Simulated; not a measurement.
# ScPt: response to a displaced atom

ScPt is deformed so: atom 2 (Pt) moved by (0.115, 0.115, 0.115) Å. What stress and forces result, by LAPW, PAW and all-electron datasets made for the crystal?

Program: an electronic-structure code. Level of theory: DFT PBE, scalar-relativistic. These are calculated values, not measurements.

### 1 The starting structure

The structure is cubic, space group Pm-3m (No. 221). Conventional cell: a = 3.289 Å, b = 3.289 Å, c = 3.289 Å, α = 90.00°, β = 90.00°, γ = 90.00°. Sc (site symmetry m-3m) is surrounded by 8 Pt at 2.85 Å. Pt (site symmetry m-3m) is surrounded by 8 Sc at 2.85 Å.

Coordinates:

```xyz
2
Lattice="3.2894 0.0000 0.0000 0.0000 3.2894 0.0000 0.0000 0.0000 3.2894" Properties=species:S:1:pos:R:3 pbc="T T T"
Sc    1.6447    1.6447    1.6447
Pt    0.0000    0.0000    0.0000
```

Atoms are numbered in the order of the input: Sc1, Pt2.

### 2 After the deformation

Space group Pm-3m before, R3m after.

### 3 LAPW, all electrons

The input, input.yaml:

```yaml
crystal:
  lattice:
    - [3.28943285, 0.0, 0.0]
    - [0.0, 3.28943285, 0.0]
    - [0.0, 0.0, 3.28943285]
  atoms:
    - { symbol: Sc, position: [0.5, 0.5, 0.5] }
    - { symbol: Pt, position: [0.0351033158, 0.0351033158, 0.0351033158] }
kpoints:
  mp_grid: { grid: [12, 12, 12] }
scf:
  occupations: { method: fermi_dirac, width: 0.08 }
hamiltonian:
  xc: pbe
  pseudopotentials: { kind: all_electron, lapw: { basis_error: 0.001 } }
output:
  forces: true
  stress: true
  eigenvalues: true
```

What it wrote, shortened:

```text
LAPW: plane waves up to 8.478 Å⁻¹, error target 1.0e-3 eV per atom; small_component_spin mean_spin; Sc in spheres of 1.270 Å, 17 of its electrons in bands, Dirac shells []; Pt in spheres of 1.379 Å, 42 of its electrons in bands, Dirac shells []
[...]
Pseudopotentials: kind: all_electron
Pseudopotential: Sc, LAPW, valence charge 17, Koelling and Harmon's equation, gaussian nucleus
Pseudopotential: Pt, LAPW, valence charge 42, Koelling and Harmon's equation, gaussian nucleus
Functional definition: PBE
[...]
Crystal: 2 atoms, lattice volume = 35.593 Å³
Basis set: ecut = 273.83695767736765 eV, 365 PW (Γ), exchange–correlation at level 2
Bands: 36, of which v1, the nominal top of the filled ones, is band 30 counted from 1 (29 counted from 0)
Symmetry: 6 space group operations
Space group: R3m (ITA 160), of the structure as read, at distance tolerance 3.3e-5 Å
k-points: 189 of 1728 (time reversal used)
[...]
SCF iter   1: F=—  HF=-521755.924385 eV  |F-HF|=—  |Δ(HF+E_count)|=         —  Δρ=4.07e-2  dr2=6.31e-1  ethr=1.07e-3  ⟨swp⟩=2.1  Hψ=41798  notcnv=0
[...]
the basis was enlarged: its passes take 42.3 KiB over the memory plan, 1 of 1 planned eigensolver slots
[...]
SCF iter  10: F=-521755.243810 eV  HF=-521755.243810 eV  |F-HF|=1.28e-8  |Δ(HF+E_count)|=   1.33e-8  Δρ=1.07e-5  dr2=3.39e-8  ethr=2.70e-10  ⟨swp⟩=2.9  Hψ=20548  notcnv=0
[...]
SCF converged after 10 iterations
Free energy (F): -521755.243810 eV
[...]
E sigma→0 (E₀):  -521755.229470 eV
Entropy (-TS):   -0.028679 eV (-14.340 meV/atom)
Fermi energy:    19.357802 eV
[...]
--- Forces (eV/Å), atoms counted from 1 ---
  atom   1  Sc     0.43272446     0.43272446     0.43272446
  atom   2  Pt    -0.43274573    -0.43274573    -0.43274573
[...]
--- Stress (GPa, compression-positive) ---
        3.648083       0.739315       0.739315
        0.739315       3.648083       0.739315
        0.739315       0.739315       3.648083
  P = ⅓ Tr σ = 3.6481 GPa (36.481 kbar)
--- Band table (eV; the first three rows and the last of 189) ---
[...]
```

It took 53 s on 1 thread, shared host.

Result: pressure 3.65 GPa; no gap; largest force 0.750 eV/Å.

### 4 Frozen-core PAW

input.yaml: that of step 3 with these lines changed.

```diff
@@ -14,3 +14,3 @@
   xc: pbe
-  pseudopotentials: { kind: all_electron, lapw: { basis_error: 0.001 } }
+  pseudopotentials: { kind: paw }
 output:
@@ -19 +19,2 @@
   eigenvalues: true
+  efg: { contact_densities: true }
```

What it wrote, shortened:

```text
Pt: output.efg is read without spin–orbit coupling, which moves field gradients at and beside such atoms by some per cent and up to a factor of two; PAW files take it under magnetization.noncollinear and magnetization.spin_orbit
[...]
Pseudopotentials: kind: paw
Pseudopotential: Sc, paw, valence charge 11, recommended cutoff 420 eV (normal)
Pseudopotential: Pt, paw, valence charge 18, recommended cutoff 420 eV (normal)
Functional definition: PBE
[...]
Crystal: 2 atoms, lattice volume = 35.593 Å³
Basis set: ecut = 420 eV, 739 PW (Γ), exchange–correlation on 48×48×48 points (8 copies of the dense FFT grid, shifted against one another)
Bands: 19, of which v1, the nominal top of the filled ones, is band 15 counted from 1 (14 counted from 0)
Symmetry: 6 space group operations
Space group: R3m (ITA 160), of the structure as read, at distance tolerance 3.3e-5 Å
[...]
  atom   1  Sc     0.43128001     0.43128001     0.43128001
  atom   2  Pt    -0.43123904    -0.43123904    -0.43123904
[...]
--- Stress (GPa, compression-positive) ---
        3.635850       0.738184       0.738184
        0.738184       3.635850       0.738184
        0.738184       0.738184       3.635850
  P = ⅓ Tr σ = 3.6359 GPa (36.359 kbar)
--- PAW observables at the nuclei: V_zz in 10²¹ V/m², potentials from the cell's mean, atoms counted from 1 ---
  atom   1  Sc V_zz =    -0.070168   η = 0.0000   by run symmetry: allowed
            electrostatic potential = -2377.915952 V   contact ρ = 48561.028109 e/Å³
  atom   2  Pt V_zz =    +1.420917   η = 0.0000   by run symmetry: allowed
            electrostatic potential = -16119.551337 V   contact ρ = 12084750.525920 e/Å³
--- Band table (eV; the first three rows and the last of 189) ---
  k-point 0: bands = ["-81.7505", "-35.9738", "-35.9575", "-35.9575", "-32.9925", "-11.5277", "-11.5243", "-11.5243", "8.8556", "11.7162", "11.7162", "13.9610", "14.0696", "14.0696", "18.2113", "18.2113", "20.1596", "20.1596", "20.3130"]
[...]
```

It took 5.8 s on 1 thread, shared host.

This run gives: pressure 3.64 GPa; no gap; largest force 0.747 eV/Å; Vzz Sc1 -0.07 (η = 0.00), Pt2 1.42 (η = 0.00) (10²¹ V/m²).

### 5 Datasets made for this crystal

input.yaml: that of step 4 with these lines changed.

```diff
@@ -14,3 +14,3 @@
   xc: pbe
-  pseudopotentials: { kind: paw }
+  pseudopotentials: { kind: all_electron, datasets: crystal }
 output:
```

What it wrote, shortened:

```text
[...]
band count auto-derived: 21 (N_el = 29.0; filled up to band 15; 19 by the electrons, moments and atoms)
Pt: output.efg is read without spin–orbit coupling, which moves field gradients at and beside such atoms by some per cent and up to a factor of two; PAW files take it under magnetization.noncollinear and magnetization.spin_orbit
[...]
Pseudopotentials: kind: all_electron
Pseudopotential: Sc, paw, valence charge 11, recommended cutoff 260 eV (normal), Koelling and Harmon's equation, gaussian nucleus
Pseudopotential: Pt, paw, valence charge 18, recommended cutoff 260 eV (normal), Koelling and Harmon's equation, gaussian nucleus
Functional definition: PBE
[...]
Crystal: 2 atoms, lattice volume = 35.593 Å³
Basis set: ecut = 260 eV, 341 PW (Γ), exchange–correlation on 36×36×36 points (8 copies of the dense FFT grid, shifted against one another)
[...]
  atom   1  Sc     0.43284000     0.43284000     0.43284000
  atom   2  Pt    -0.43283938    -0.43283938    -0.43283938
[...]
--- Stress (GPa, compression-positive) ---
        3.649834       0.739189       0.739189
        0.739189       3.649834       0.739189
        0.739189       0.739189       3.649834
  P = ⅓ Tr σ = 3.6498 GPa (36.498 kbar)
--- PAW observables at the nuclei: V_zz in 10²¹ V/m², potentials from the cell's mean, atoms counted from 1 ---
  atom   1  Sc V_zz =    -0.082637   η = 0.0000   by run symmetry: allowed
            electrostatic potential = -2377.831721 V   contact ρ = 48606.817909 e/Å³
  atom   2  Pt V_zz =    +1.457047   η = 0.0000   by run symmetry: allowed
            electrostatic potential = -16119.645010 V   contact ρ = 12077819.723585 e/Å³
--- Band table (eV; the first three rows and the last of 189) ---
  k-point 0: bands = ["-79.2036", "-33.4248", "-33.4095", "-33.4095", "-30.4517", "-8.9860", "-8.9826", "-8.9826", "11.3975", "14.2590", "14.2590", "16.5051", "16.6134", "16.6134", "20.7549", "20.7549", "22.7030", "22.7030", "22.8565"]
[...]
```

Run time: 31 s. Hardware: 1 thread, shared host.

This run gives: pressure 3.65 GPa; no gap; largest force 0.750 eV/Å; Vzz Sc1 -0.08 (η = 0.00), Pt2 1.46 (η = 0.00) (10²¹ V/m²).

### 6 Side by side

Stress (GPa, compression positive):

```csv
method,xx,yy,zz,yz,xz,xy
LAPW,3.65,3.65,3.65,0.74,0.74,0.74
PAW,3.64,3.64,3.64,0.74,0.74,0.74
crystal datasets,3.65,3.65,3.65,0.74,0.74,0.74
```

Forces (eV/Å):

```csv
atom,LAPW x,LAPW y,LAPW z,PAW x,PAW y,PAW z,crystal datasets x,crystal datasets y,crystal datasets z
Sc1,0.433,0.433,0.433,0.431,0.431,0.431,0.433,0.433,0.433
Pt2,-0.433,-0.433,-0.433,-0.431,-0.431,-0.431,-0.433,-0.433,-0.433
```

```
          method  pressure (GPa)  largest force (eV/Å)  Vzz Sc1 (10²¹ V/m²)  Vzz Pt2 (10²¹ V/m²)  SCF cycles, all passes   time
            LAPW            3.65                 0.750                    –                    –                      10   53 s
             PAW            3.64                 0.747                -0.07                 1.42                       6  5.8 s
crystal datasets            3.65                 0.750                -0.08                 1.46                      10   31 s
```

### 7 What came out

| quantity | value |
| --- | --- |
| pressure | LAPW 3.65, PAW 3.64, crystal datasets 3.65 GPa |
| largest shear or deviatoric stress (LAPW) | 0.74 GPa |
| force on Pt2 along the move | -0.750 eV/Å |

In words: Pt2 feels a force against its move, a stiffness of 3.75 eV/Å² with all periodic images moving together. No run of the undeformed cell stands beside it, so the pressure holds what the given cell had before the change. PAW: stress within 0.01 GPa of LAPW, forces within 2 meV/Å. Crystal datasets: stress within 0.01 GPa of LAPW, forces within 1 meV/Å. Spin-orbit coupling is left out, though the cell holds Pt; in elements this heavy it can shift bands and gaps by tenths of an eV.
